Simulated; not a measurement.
# ScF5: one candidate of a structure search, part 2 of 4

Aim: relax a trial structure of ScF5 and see where it ends.

DFT PBE, scalar-relativistic, plane waves, PAW. Earlier steps stand in the parts before.

### Step 4. Coarse relaxation

The input, input.yaml:

```yaml
crystal:
  lattice:
    - [4.89273249, 0.0, 0.0]
    - [-2.44636625, 4.23723063, 0.0]
    - [0.0, 0.0, 4.49646654]
  atoms:
    - { symbol: Sc, position: [0.0, 0.0, 0.5] }
    - { symbol: F, position: [0.66666667, 0.33333333, 0.5], spin: 1.0 }
    - { symbol: F, position: [0.31656, 0.0, 0.0], spin: 1.0 }
    - { symbol: F, position: [0.68344, 0.68344, 0.0], spin: 1.0 }
    - { symbol: F, position: [0.0, 0.31656, 0.0], spin: 1.0 }
    - { symbol: F, position: [0.33333333, 0.66666667, 0.5], spin: 1.0 }
basis:
  ecutwfc: 420
kpoints:
  mp_grid: { grid: [6, 6, 4] }
hamiltonian:
  xc: pbe
scf:
  occupations: { method: gaussian, width: 0.1 }
  lower_state_search: "off"
output:
  forces: true
  stress: true
  eigenvalues: true
  populations: true
magnetization:
  spin_polarized: true
relax:
  adjacent_minimum: "off"
  f_tol: 0.04
  max_steps: 70
  cell: { stress_tol: 0.4 }
```

The run is started by

```sh
dft run input.yaml --threads 1 --pin off --max-ram 2560MiB --backend cpu --events-out ev --progress --plain --runs-dir out
```

The log of the run:

```text
Warning: RAYON_NUM_THREADS=1 ignored (pool sized by the plan → 1); use --threads N
Engine: dft, x86_64-unknown-linux-gnu
Pseudopotentials: kind: paw
Pseudopotential: Sc, paw, valence charge 11, recommended cutoff 420 eV (normal), Sc.paw
Pseudopotential: F, paw, valence charge 7, recommended cutoff 420 eV (normal), F.paw
Functional definition: PBE
  parameter kappa = 0.804
  parameter beta = 0.06672455060314922
  exchange = pbe_x(kappa = kappa, mu = beta*pi^2/3)
  correlation = pbe_c(beta = beta)
Crystal: 6 atoms, lattice volume = 93.219 Å³
Basis set: ecut = 420 eV, 1785 PW (Γ), exchange–correlation on 72×72×64 points (8 copies of the dense FFT grid, shifted against one another)
Bands: 32, of which v1, the nominal top of the filled ones, is band 23 counted from 1 (22 counted from 0)
Symmetry: 12 space group operations
Space group: P-62m (ITA 189), of the structure as read, at distance tolerance 4.5e-5 Å
Magnetic group: BNS 189.221 (UNI 1451), of the structure as read, at distance tolerance 4.5e-5 Å
k-points: 21 of 144 (time reversal used)
Non-local potential: Sc, projectors of the file, l = 0: 3, l = 1: 2, l = 2: 3, l = 3: 1
Non-local potential: F, projectors of the file, l = 0: 2, l = 1: 2, l = 2: 1
PAW form: soft (Blöchl's): semilocal exchange-correlation on the pseudo side does not see the compensation charge
PAW one-centre angular grid: Sc, 590 points (default); XC on 64 Gauss nodes
PAW one-centre angular grid: F, 110 points (default); XC on 64 Gauss nodes
Initial density: superposition of atomic densities (chi_scale 0.1, normalization cell, long waves kept (reshape's long-wave potential 0.06 eV rms))
Starting moments: Σ|m| = 5 μB on 5 of 6 sites
Initial wavefunctions: pseudopotential atomic-orbital guess
Functional: x = pbe(κ = 0.804, μ = 0.2195149727645171), c = pbe(β = 0.06672455060314922)
SCF iter   1: F=—  HF=-6180.876028 eV  |F-HF|=—  |Δ(HF+E_count)|=         —  Δρ=2.70e-1 (↑2.11e-1 ↓2.70e-1)  dr2=3.44e2  dr2_m=3.08e0  M=7.776 μB ∫|m|=8.019 μB  β_m=1.00  ethr=3.10e-3  ⟨swp⟩=5.0  Hψ=4782  notcnv=0
preconditioner: auto → Kerker (q_TF=auto, 2.425 Å⁻¹)  [metal: Δε(μ)=0.008 eV  Ē_g=9.405 eV  σ=0.100 eV  W_gap=0.05  n_scr=20 (ndim 8)  ℏωp=23.7 eV  f_vac=0.003  D(μ)=17.97/eV (n_scr^D=326)]
spin=Collinear: Kerker preconditioning applied to the charge; magnetization (m = ρ↑ − ρ↓) channel mixes plain (no charge-response kernel on spin).
SCF iter   2: F=—  HF=-6177.020928 eV  |F-HF|=—  |Δ(HF+E_count)|=    3.86e0  Δρ=1.86e-1 (↑6.45e-2 ↓1.86e-1)  dr2=2.58e1  dr2_m=9.35e0  M=2.000 μB ∫|m|=2.509 μB  β_m=0.30  ethr=3.10e-3  ⟨swp⟩=4.1  Hψ=3594  notcnv=0  defer=38
SCF iter   3: F=—  HF=-6174.903217 eV  |F-HF|=—  |Δ(HF+E_count)|=    2.12e0  Δρ=1.20e-1 (↑4.90e-2 ↓1.20e-1)  dr2=1.25e1  dr2_m=4.29e0  M=2.000 μB ∫|m|=2.476 μB  β_m=0.30  ethr=3.10e-3  ⟨swp⟩=2.5  Hψ=2795  notcnv=0  defer=80
SCF iter   4: F=—  HF=-6174.331951 eV  |F-HF|=—  |Δ(HF+E_count)|=   5.71e-1  Δρ=8.00e-2 (↑3.75e-2 ↓8.00e-2)  dr2=6.90e0  dr2_m=1.92e0  M=2.000 μB ∫|m|=2.354 μB  β_m=0.30  ethr=3.10e-3  ⟨swp⟩=2.1  Hψ=2176  notcnv=0  defer=94
SCF iter   5: F=—  HF=-6173.168668 eV  |F-HF|=—  |Δ(HF+E_count)|=    1.16e0  Δρ=4.67e-2 (↑3.16e-2 ↓4.67e-2)  dr2=2.49e0  dr2_m=9.90e-1  M=2.000 μB ∫|m|=2.353 μB  β_m=0.30  ethr=3.10e-3  ⟨swp⟩=2.3  Hψ=2732  notcnv=0  defer=103
SCF iter   6: F=—  HF=-6172.935899 eV  |F-HF|=—  |Δ(HF+E_count)|=   2.33e-1  Δρ=4.73e-2 (↑2.02e-2 ↓4.73e-2)  dr2=2.25e0  dr2_m=6.89e-1  M=2.000 μB ∫|m|=2.365 μB  β_m=0.30  ethr=3.10e-3  ⟨swp⟩=2.0  Hψ=1495  notcnv=0  defer=103
SCF iter   7: F=—  HF=-6172.700950 eV  |F-HF|=—  |Δ(HF+E_count)|=   2.35e-1  Δρ=1.97e-2 (↑1.49e-2 ↓1.97e-2)  dr2=1.95e-1  dr2_m=2.30e-1  M=2.000 μB ∫|m|=2.375 μB  β_m=0.30  ethr=3.10e-3  ⟨swp⟩=2.0  Hψ=1849  notcnv=0  defer=114
SCF iter   8: F=—  HF=-6172.707306 eV  |F-HF|=—  |Δ(HF+E_count)|=   6.36e-3  Δρ=1.50e-2 (↑1.08e-2 ↓1.50e-2)  dr2=5.11e-2  dr2_m=1.35e-1  M=2.000 μB ∫|m|=2.367 μB  β_m=0.30  ethr=4.25e-4  ⟨swp⟩=2.0  Hψ=1497  notcnv=0  defer=114
SCF iter   9: F=—  HF=-6172.723295 eV  |F-HF|=—  |Δ(HF+E_count)|=   1.60e-2  Δρ=9.00e-3 (↑8.67e-3 ↓9.00e-3)  dr2=1.78e-2  dr2_m=6.25e-2  M=2.000 μB ∫|m|=2.358 μB  β_m=0.30  ethr=1.11e-4  ⟨swp⟩=2.1  Hψ=1748  notcnv=0  defer=114
Mixer restart at iter 9: flushing history
spin-set hold released at iteration 9 (site moments contracting): the magnetisation degrees of freedom join the quasi-Newton model from the next iteration; the mixer history was flushed
SCF iter  10: F=—  HF=-6172.733564 eV  |F-HF|=—  |Δ(HF+E_count)|=   1.03e-2  Δρ=1.09e-2 (↑6.40e-3 ↓1.09e-2)  dr2=6.12e-2  dr2_m=5.29e-2  M=2.000 μB ∫|m|=2.337 μB  β_m=0.40  ethr=3.86e-5  ⟨swp⟩=2.0  Hψ=1779  notcnv=0  defer=114
SCF iter  11: F=—  HF=-6172.743275 eV  |F-HF|=—  |Δ(HF+E_count)|=   9.71e-3  Δρ=1.15e-2 (↑4.64e-3 ↓1.15e-2)  dr2=1.27e-1  dr2_m=3.44e-2  M=2.000 μB ∫|m|=2.323 μB  β_m=0.20  ethr=3.86e-5  ⟨swp⟩=2.1  Hψ=1983  notcnv=0  defer=114
SCF iter  12: F=—  HF=-6172.741191 eV  |F-HF|=—  |Δ(HF+E_count)|=   2.08e-3  Δρ=2.09e-3 (↑1.98e-3 ↓2.09e-3)  dr2=6.05e-4  dr2_m=3.37e-3  M=2.000 μB ∫|m|=2.297 μB  β_m=0.67  ethr=3.86e-5  ⟨swp⟩=1.4  Hψ=1711  notcnv=0  defer=115
SCF iter  13: F=—  HF=-6172.742281 eV  |F-HF|=—  |Δ(HF+E_count)|=   1.09e-3  Δρ=4.64e-4 (↑2.23e-4 ↓4.64e-4)  dr2=3.68e-4  dr2_m=5.77e-5  M=2.000 μB ∫|m|=2.273 μB  β_m=0.76  ethr=1.31e-6  ⟨swp⟩=2.0  Hψ=2064  notcnv=0  defer=116
SCF iter  14: F=—  HF=-6172.742304 eV  |F-HF|=—  |Δ(HF+E_count)|=   2.34e-5  Δρ=3.04e-4 (↑4.43e-5 ↓3.04e-4)  dr2=5.69e-5  dr2_m=2.17e-5  M=2.000 μB ∫|m|=2.268 μB  β_m=0.88  ethr=7.99e-7  ⟨swp⟩=1.0  Hψ=1229  notcnv=0  defer=116
SCF iter  15: F=—  HF=-6172.742258 eV  |F-HF|=—  |Δ(HF+E_count)|=   4.63e-5  Δρ=1.80e-4 (↑3.80e-5 ↓1.80e-4)  dr2=2.96e-5  dr2_m=6.34e-6  M=2.000 μB ∫|m|=2.268 μB  β_m=0.85  ethr=1.24e-7  ⟨swp⟩=1.9  Hψ=1690  notcnv=0  defer=116
SCF iter  16: F=—  HF=-6172.742256 eV  |F-HF|=—  |Δ(HF+E_count)|=   1.37e-6  Δρ=3.57e-5 (↑1.23e-5 ↓3.57e-5)  dr2=1.23e-6  dr2_m=2.30e-7  M=2.000 μB ∫|m|=2.268 μB  β_m=0.77  ethr=6.44e-8  ⟨swp⟩=1.3  Hψ=1369  notcnv=0  defer=116
SCF iter  17: F=—  HF=-6172.742256 eV  |F-HF|=—  |Δ(HF+E_count)|=   7.11e-8  Δρ=4.49e-5 (↑4.15e-6 ↓4.49e-5)  dr2=1.77e-6  dr2_m=4.04e-7  M=2.000 μB ∫|m|=2.268 μB  β_m=0.77  ethr=2.67e-9  ⟨swp⟩=2.4  Hψ=1911  notcnv=0  defer=116
SCF iter  18: F=-6172.742256 eV  HF=-6172.742256 eV  |F-HF|=3.54e-9  |Δ(HF+E_count)|=   4.30e-8  Δρ=1.87e-6 (↑9.07e-7 ↓1.87e-6)  dr2=7.79e-9  dr2_m=7.25e-10  M=2.000 μB ∫|m|=2.268 μB  ethr=2.17e-10  ⟨swp⟩=8.5  Hψ=5269  notcnv=0
SCF 1 converged in 18 iterations: F = -6172.742256 eV  dr2 = 7.79e-9
relax step   1: F+E_penalty+E_count = -6172.74225644 eV  Δ(F+E_penalty+E_count) = +0.000e0 eV  max|allowed force component| = 1.183e0 eV/Å  Δτ_max = 0.0000 Å  P = -18.209 GPa  Ω = 93.219 Å³  (18 SCF iters, dr2 threshold 1.00e-7 eV, accepted)
[... from here on, the SCF cycles and remarks between the steps are left out ...]
relax step   2: F+E_penalty+E_count = -6174.46701445 eV  Δ(F+E_penalty+E_count) = -1.725e0 eV  max|allowed force component| = 9.773e-1 eV/Å  Δτ_max = 0.1010 Å  P = -16.261 GPa  Ω = 80.997 Å³  energy of the carried Pulay correction = +5.469e-2 eV  (12 SCF iters, dr2 threshold 6.00e-7 eV, accepted)
relax step   3: F+E_penalty+E_count = -6175.52038033 eV  Δ(F+E_penalty+E_count) = -1.053e0 eV  max|allowed force component| = 1.400e-1 eV/Å  Δτ_max = 0.0847 Å  P = -10.462 GPa  Ω = 71.456 Å³  energy of the carried Pulay correction = +1.031e-1 eV  (12 SCF iters, dr2 threshold 6.00e-7 eV, accepted)
relax step   4: F+E_penalty+E_count = -6175.94218875 eV  Δ(F+E_penalty+E_count) = -4.218e-1 eV  max|allowed force component| = 2.115e-1 eV/Å  Δτ_max = 0.0206 Å  P = -2.214 GPa  Ω = 63.441 Å³  energy of the carried Pulay correction = +1.483e-1 eV  (9 SCF iters, dr2 threshold 6.00e-7 eV, accepted)
relax step   5: F+E_penalty+E_count = -6176.00385525 eV  Δ(F+E_penalty+E_count) = -6.167e-2 eV  max|allowed force component| = 6.296e-2 eV/Å  Δτ_max = 0.0490 Å  P = +2.219 GPa  Ω = 60.263 Å³  energy of the carried Pulay correction = +1.675e-1 eV  (12 SCF iters, dr2 threshold 6.00e-7 eV, accepted)
relax step   6: F+E_penalty+E_count = -6176.04683039 eV  Δ(F+E_penalty+E_count) = -4.298e-2 eV  max|allowed force component| = 8.776e-2 eV/Å  Δτ_max = 0.0150 Å  P = +2.872 GPa  Ω = 60.850 Å³  energy of the carried Pulay correction = +1.639e-1 eV  (9 SCF iters, dr2 threshold 6.00e-7 eV, accepted)
relax step   7: F+E_penalty+E_count = -6176.10502596 eV  Δ(F+E_penalty+E_count) = -5.820e-2 eV  max|allowed force component| = 6.408e-2 eV/Å  Δτ_max = 0.0007 Å  P = +3.817 GPa  Ω = 61.316 Å³  energy of the carried Pulay correction = +1.610e-1 eV  (9 SCF iters, dr2 threshold 6.00e-7 eV, accepted)
relax step   8: F+E_penalty+E_count = -6176.21855283 eV  Δ(F+E_penalty+E_count) = -1.135e-1 eV  max|allowed force component| = 3.001e-1 eV/Å  Δτ_max = 0.0076 Å  P = +1.969 GPa  Ω = 64.909 Å³  energy of the carried Pulay correction = +1.396e-1 eV  (11 SCF iters, dr2 threshold 6.00e-7 eV, accepted)
relax step   9: F+E_penalty+E_count = -6176.29496854 eV  Δ(F+E_penalty+E_count) = -7.642e-2 eV  max|allowed force component| = 2.927e-2 eV/Å  Δτ_max = 0.0664 Å  P = +2.141 GPa  Ω = 69.245 Å³  energy of the carried Pulay correction = +1.151e-1 eV  (8 SCF iters, dr2 threshold 6.00e-7 eV, accepted)
relax step  10: F+E_penalty+E_count = -6176.29567072 eV  Δ(F+E_penalty+E_count) = -7.022e-4 eV  max|allowed force component| = 9.817e-2 eV/Å  Δτ_max = 0.0424 Å  P = -1.669 GPa  Ω = 75.144 Å³  energy of the carried Pulay correction = +8.371e-2 eV  (9 SCF iters, dr2 threshold 6.00e-7 eV, accepted)
relax step  11: F+E_penalty+E_count = -6176.30490090 eV  Δ(F+E_penalty+E_count) = -9.230e-3 eV  max|allowed force component| = 7.748e-2 eV/Å  Δτ_max = 0.0008 Å  P = -0.427 GPa  Ω = 74.468 Å³  energy of the carried Pulay correction = +8.719e-2 eV  (8 SCF iters, dr2 threshold 6.00e-7 eV, accepted)
relax step  12: F+E_penalty+E_count = -6176.31235500 eV  Δ(F+E_penalty+E_count) = -7.454e-3 eV  max|allowed force component| = 2.057e-2 eV/Å  Δτ_max = 0.0103 Å  P = +0.658 GPa  Ω = 72.712 Å³  energy of the carried Pulay correction = +9.638e-2 eV  (7 SCF iters, dr2 threshold 6.00e-7 eV, rejected (line search))
relax step  13: F+E_penalty+E_count = -6176.30909779 eV  Δ(F+E_penalty+E_count) = -4.197e-3 eV  max|allowed force component| = 7.004e-3 eV/Å  Δτ_max = 0.0008 Å  P = -0.027 GPa  Ω = 73.963 Å³  energy of the carried Pulay correction = +8.982e-2 eV  (8 SCF iters, accepted)
relax step  14: F+E_penalty+E_count = -6176.35528083 eV  Δ(F+E_penalty+E_count) = -4.618e-2 eV  max|allowed force component| = 7.865e-4 eV/Å  Δτ_max = 0.0000 Å  P = +0.917 GPa  Ω = 73.963 Å³  stress off target by 1.72e0 GPa  SCF on the basis re-selected at this cell (its energy is not comparable with the rows above)  (8 SCF iters)
relax step  15: F+E_penalty+E_count = -6176.37378999 eV  Δ(F+E_penalty+E_count) = -1.851e-2 eV  max|allowed force component| = 1.620e-3 eV/Å  Δτ_max = 0.0207 Å  P = +0.666 GPa  Ω = 76.226 Å³  energy of the carried Pulay correction = -1.416e-2 eV  (8 SCF iters, dr2 threshold 6.00e-7 eV, accepted)
relax step  16: F+E_penalty+E_count = -6176.36420598 eV  Δ(F+E_penalty+E_count) = +9.584e-3 eV  max|allowed force component| = 1.990e-2 eV/Å  Δτ_max = 0.0220 Å  P = -0.147 GPa  Ω = 78.768 Å³  energy of the carried Pulay correction = -2.919e-2 eV  (7 SCF iters, dr2 threshold 6.00e-7 eV, accepted)
relax step  17: F+E_penalty+E_count = -6176.42809171 eV  Δ(F+E_penalty+E_count) = -6.389e-2 eV  max|allowed force component| = 2.625e-2 eV/Å  Δτ_max = 0.0000 Å  P = +1.221 GPa  Ω = 78.768 Å³  stress off target by 1.54e0 GPa  SCF on the basis re-selected at this cell (its energy is not comparable with the rows above)  (8 SCF iters)
relax step  18: F+E_penalty+E_count = -6176.42831243 eV  Δ(F+E_penalty+E_count) = -2.207e-4 eV  max|allowed force component| = 5.962e-3 eV/Å  Δτ_max = 0.0244 Å  P = +0.027 GPa  Ω = 82.257 Å³  energy of the carried Pulay correction = -1.979e-2 eV  (10 SCF iters, dr2 threshold 6.00e-7 eV, accepted)
relax step  19: F+E_penalty+E_count = -6176.45852399 eV  Δ(F+E_penalty+E_count) = -3.021e-2 eV  max|allowed force component| = 3.259e-3 eV/Å  Δτ_max = 0.0000 Å  P = +0.694 GPa  Ω = 82.257 Å³  stress off target by 9.71e-1 GPa  SCF on the basis re-selected at this cell (its energy is not comparable with the rows above)  (10 SCF iters)
relax step  20: F+E_penalty+E_count = -6176.45222181 eV  Δ(F+E_penalty+E_count) = +6.302e-3 eV  max|allowed force component| = 1.286e-2 eV/Å  Δτ_max = 0.0239 Å  P = +0.370 GPa  Ω = 85.469 Å³  energy of the carried Pulay correction = -2.073e-2 eV  (10 SCF iters, dr2 threshold 6.00e-7 eV, accepted)
relax step  21: F+E_penalty+E_count = -6176.44133677 eV  Δ(F+E_penalty+E_count) = +1.089e-2 eV  max|allowed force component| = 3.422e-3 eV/Å  Δτ_max = 0.0090 Å  P = -0.109 GPa  Ω = 86.985 Å³  energy of the carried Pulay correction = -3.223e-2 eV  (8 SCF iters, dr2 threshold 6.00e-7 eV, accepted)
relax step  22: F+E_penalty+E_count = -6176.48315903 eV  Δ(F+E_penalty+E_count) = -4.182e-2 eV  max|allowed force component| = 1.228e-3 eV/Å  Δτ_max = 0.0000 Å  P = +0.252 GPa  Ω = 86.985 Å³  stress off target by 4.74e-1 GPa  SCF on the basis re-selected at this cell (its energy is not comparable with the rows above)  (8 SCF iters)
relax step  23: F+E_penalty+E_count = -6176.47348654 eV  Δ(F+E_penalty+E_count) = +9.672e-3 eV  max|allowed force component| = 9.811e-3 eV/Å  Δτ_max = 0.0174 Å  P = +0.039 GPa  Ω = 89.538 Å³  energy of the carried Pulay correction = -1.479e-2 eV  (10 SCF iters, dr2 threshold 5.62e-7 eV, accepted)
relax step  24: F+E_penalty+E_count = -6176.49001422 eV  Δ(F+E_penalty+E_count) = -1.653e-2 eV  max|allowed force component| = 1.145e-2 eV/Å  Δτ_max = 0.0000 Å  P = +0.171 GPa  Ω = 89.538 Å³  stress off target by 3.06e-1 GPa  SCF on the basis re-selected at this cell (its energy is not comparable with the rows above)  (8 SCF iters)
basis re-selected at this cell: Δ(F+E_penalty+E_count) = -1.653e-2 eV, ΔP = +0.132 GPa vs the last step (what re-selecting the basis moved, of the pressure what is left beyond the Pulay correction that the steps carried, after the strain that the cell walked since its last selection, with what the two solves' SCF thresholds leave and, on support functions, any second-order correction that the steps lacked; it is no measure of the basis error at this ecutwfc). This SCF's stress stands 3.06e-1 GPa from its target on what of the cell is left free (relax.cell.stress_tol is 4.00e-1 GPa) and its largest allowed force component is 1.14e-2 eV/Å (relax.f_tol is 4.00e-2 eV/Å): within both
SCF converged after 8 iterations
Magnetization: 2.0000 μB (24.0000 up, 22.0000 down)
Absolute magnetization: 2.0775 μB (∫|ρ↑−ρ↓|, with the PAW one-centre terms)
Spin contamination: 0.0038 ħ² per cell (⟨S²⟩ above its minimum at these occupations)
Per-site moments (μB) at R_I (Å): [(-0.004302313344431226, 0.8529039792983755), (0.8564372525751821, 1.1227409954138254), (0.09171842391525468, 0.8529039792983756), (0.0917184239152547, 0.8529039792983755), (0.09171842391525473, 0.8529039792983756), (0.8564372525751823, 1.1227409954138252)]
Free energy (F): -6176.490014 eV
Harris-Foulkes:  -6176.490014 eV  (|F-HF|=8.97e-9)
Internal energy: -6176.476572 eV  (E = F + TS)
E sigma→0 (E₀):  -6176.483293 eV
Entropy (-TS):   -0.013443 eV (-2.240 meV/atom)
Fermi energy:    -0.398658 eV
--- Per-component energies (eV) ---
  E_band       = -518.532753
  E_kinetic    = 1279.308459
  E_local      = -4403.545096  (includes V_loc(G=0)·N_el)
  E_nonlocal   = 446.222546
  E_hartree    = 1616.982741
  E_xc         = -499.137035
  E_vxc        = -634.642615  (∫ρ·V_xc dr)
  E_paw        = -1953.435117  (= ΣΔE_a)
  E_vpaw       = -439.850098  (= ΣTr[D̂ρ^β])
  E_aug_tail   = 0.009909  (compensation charges beyond the density's cutoff)
  E_ewald      = -2662.882978
  E_smearing   = -0.013443  (= −TS)
  E_closure    = -0.000000  (closes the sum)
  Σ components = -6176.490014   (vs F -6176.490014, Δ=0.00e0)
--- Forces (eV/Å), atoms counted from 1 ---
  atom   1  Sc    -0.00000000    -0.00000000     0.00000000
  atom   2  F      0.00000000    -0.00000000     0.00000000
  atom   3  F      0.01144750     0.00000000     0.00000000
  atom   4  F     -0.00572375    -0.00991383     0.00000000
  atom   5  F     -0.00572375     0.00991383     0.00000000
  atom   6  F      0.00000000     0.00000000     0.00000000
  max |Σ_I F_I| component: 1.07e-17 eV/Å
--- Stress (GPa, compression-positive) ---
        0.305845       0.000000       0.000000
        0.000000       0.305845       0.000000
        0.000000       0.000000      -0.099266
  P = ⅓ Tr σ = 0.1708 GPa (1.708 kbar)
--- Band table (eV; the first three rows and the last of 42) ---
  k-point 0 ↑: bands = ["-47.6497", "-26.4643", "-26.4643", "-25.9887", "-21.5061", "-21.1290", "-20.9593", "-20.4238", "-20.4238", "-4.0490", "-3.2771", "-3.1862", "-3.1862", "-3.1775", "-2.7129", "-2.7129", "-2.0931", "-2.0931", "-1.8401", "-1.4191", "-1.3576", "-1.3576", "-1.0855", "-1.0855", "4.9540", "5.5089", "5.5089", "6.9460", "6.9460", "8.0502", "12.1538", "12.1538"]
[... 3 lines left out ...]
--- Relaxed structure (19 steps of the walk, 18 accepted, 5 SCFs on fresh bases) ---
  F+E_penalty+E_count = -6176.49001422 eV   max|allowed force component| = 1.145e-2 eV/Å   (the final SCF, on the basis selected at the relaxed cell)
  cell:  # Å, volume = 89.5379 Å³
    - [5.8712192589011405, 3.4640664923318117e-9, 0.0]
    - [-2.9356096324505394, 5.084625027664799, 0.0]
    - [0.0, 0.0, 2.9992991003727956]
  atoms:
    - { symbol: Sc, position: [-1.4004294894107573e-18, 1.2026133720984524e-18, 0.49999999999999994] }
    - { symbol: F, position: [0.6666666666666666, 0.3333333333333333, 0.49999999999999994] }
    - { symbol: F, position: [0.24244546335524725, 1.877487818668253e-18, 0.0] }
    - { symbol: F, position: [0.7575545366447527, 0.7575545366447527, 0.0] }
    - { symbol: F, position: [1.3877787807814457e-17, 0.24244546335524733, 0.0] }
    - { symbol: F, position: [0.3333333333333332, 0.6666666666666666, 0.49999999999999994] }
--- Löwdin populations: 6 sites ---
  site symbol       q [e]    m [muB]
     0     Sc      9.5022    -0.0153
     1      F      7.0959     0.8710
     2      F      7.4059     0.0924
     3      F      7.4059     0.0924
     4      F      7.4059     0.0924
     5      F      7.0959     0.8710
  spilling = 0.001920 (of n_electrons = 46.000000)
```

Run time: 5.9 min. Hardware: 1 thread of Intel Xeon at 2.70GHz, shared host; peak memory 0.48 GiB.

The steps of the relaxation:

```
step  energy from step 1 (eV/cell)  largest force component (eV/Å)  pressure (GPa)  volume (Å³)
   1                        0.0000                          1.1835          -18.21        93.22
   2                       -1.7248                          0.9773          -16.26        81.00
   3                       -2.7781                          0.1400          -10.46        71.46
   4                       -3.1999                          0.2115           -2.21        63.44
   5                       -3.2616                          0.0630            2.22        60.26
   6                       -3.3046                          0.0878            2.87        60.85
   7                       -3.3628                          0.0641            3.82        61.32
   8                       -3.4763                          0.3001            1.97        64.91
   9                       -3.5527                          0.0293            2.14        69.25
  10                       -3.5534                          0.0982           -1.67        75.14
  11                       -3.5626                          0.0775           -0.43        74.47
  12                       -3.5701                          0.0206            0.66        72.71
  13                       -3.5668                          0.0070           -0.03        73.96
  14                       -3.6130                          0.0008            0.92        73.96
  15                       -3.6315                          0.0016            0.67        76.23
  16                       -3.6219                          0.0199           -0.15        78.77
  17                       -3.6858                          0.0263            1.22        78.77
  18                       -3.6861                          0.0060            0.03        82.26
  19                       -3.7163                          0.0033            0.69        82.26
  20                       -3.7100                          0.0129            0.37        85.47
  21                       -3.6991                          0.0034           -0.11        86.99
  22                       -3.7409                          0.0012            0.25        86.99
  23                       -3.7312                          0.0098            0.04        89.54
  24                       -3.7478                          0.0114            0.17        89.54
```

Step 1 is the start. Steps 14, 17, 19, 22, 24 each repeat the geometry before them on a plane-wave basis chosen anew, so the energy can jump there without any move. Step 12 was tried and not accepted. The walk judges its steps with a correction for the finite basis (Pulay term) that this column leaves out, so accepted steps can climb here and lower ones be refused.

|  | before | after | change |
| --- | --- | --- | --- |
| a (Å) | 4.893 | 5.871 | +20.0 % |
| b (Å) | 4.893 | 5.871 | +20.0 % |
| c (Å) | 4.496 | 2.999 | -33.3 % |
| volume (Å³/atom) | 15.54 | 14.92 | -3.9 % |
| shortest distance (Å) | 2.683 | 2.068 | -22.9 % |
| space group (0.01 Å) | P-62m | P-62m | same |

The run keeps the 12 symmetry operations of the start, so it could not have lowered the symmetry.

Per atom:

```
atom  moment in the atom's sphere (μB)  Löwdin electrons
 Sc1                              0.00              9.50
  F2                              0.86              7.10
  F3                              0.09              7.41
  F4                              0.09              7.41
  F5                              0.09              7.41
  F6                              0.86              7.10
```

[end of part 2 of 4]
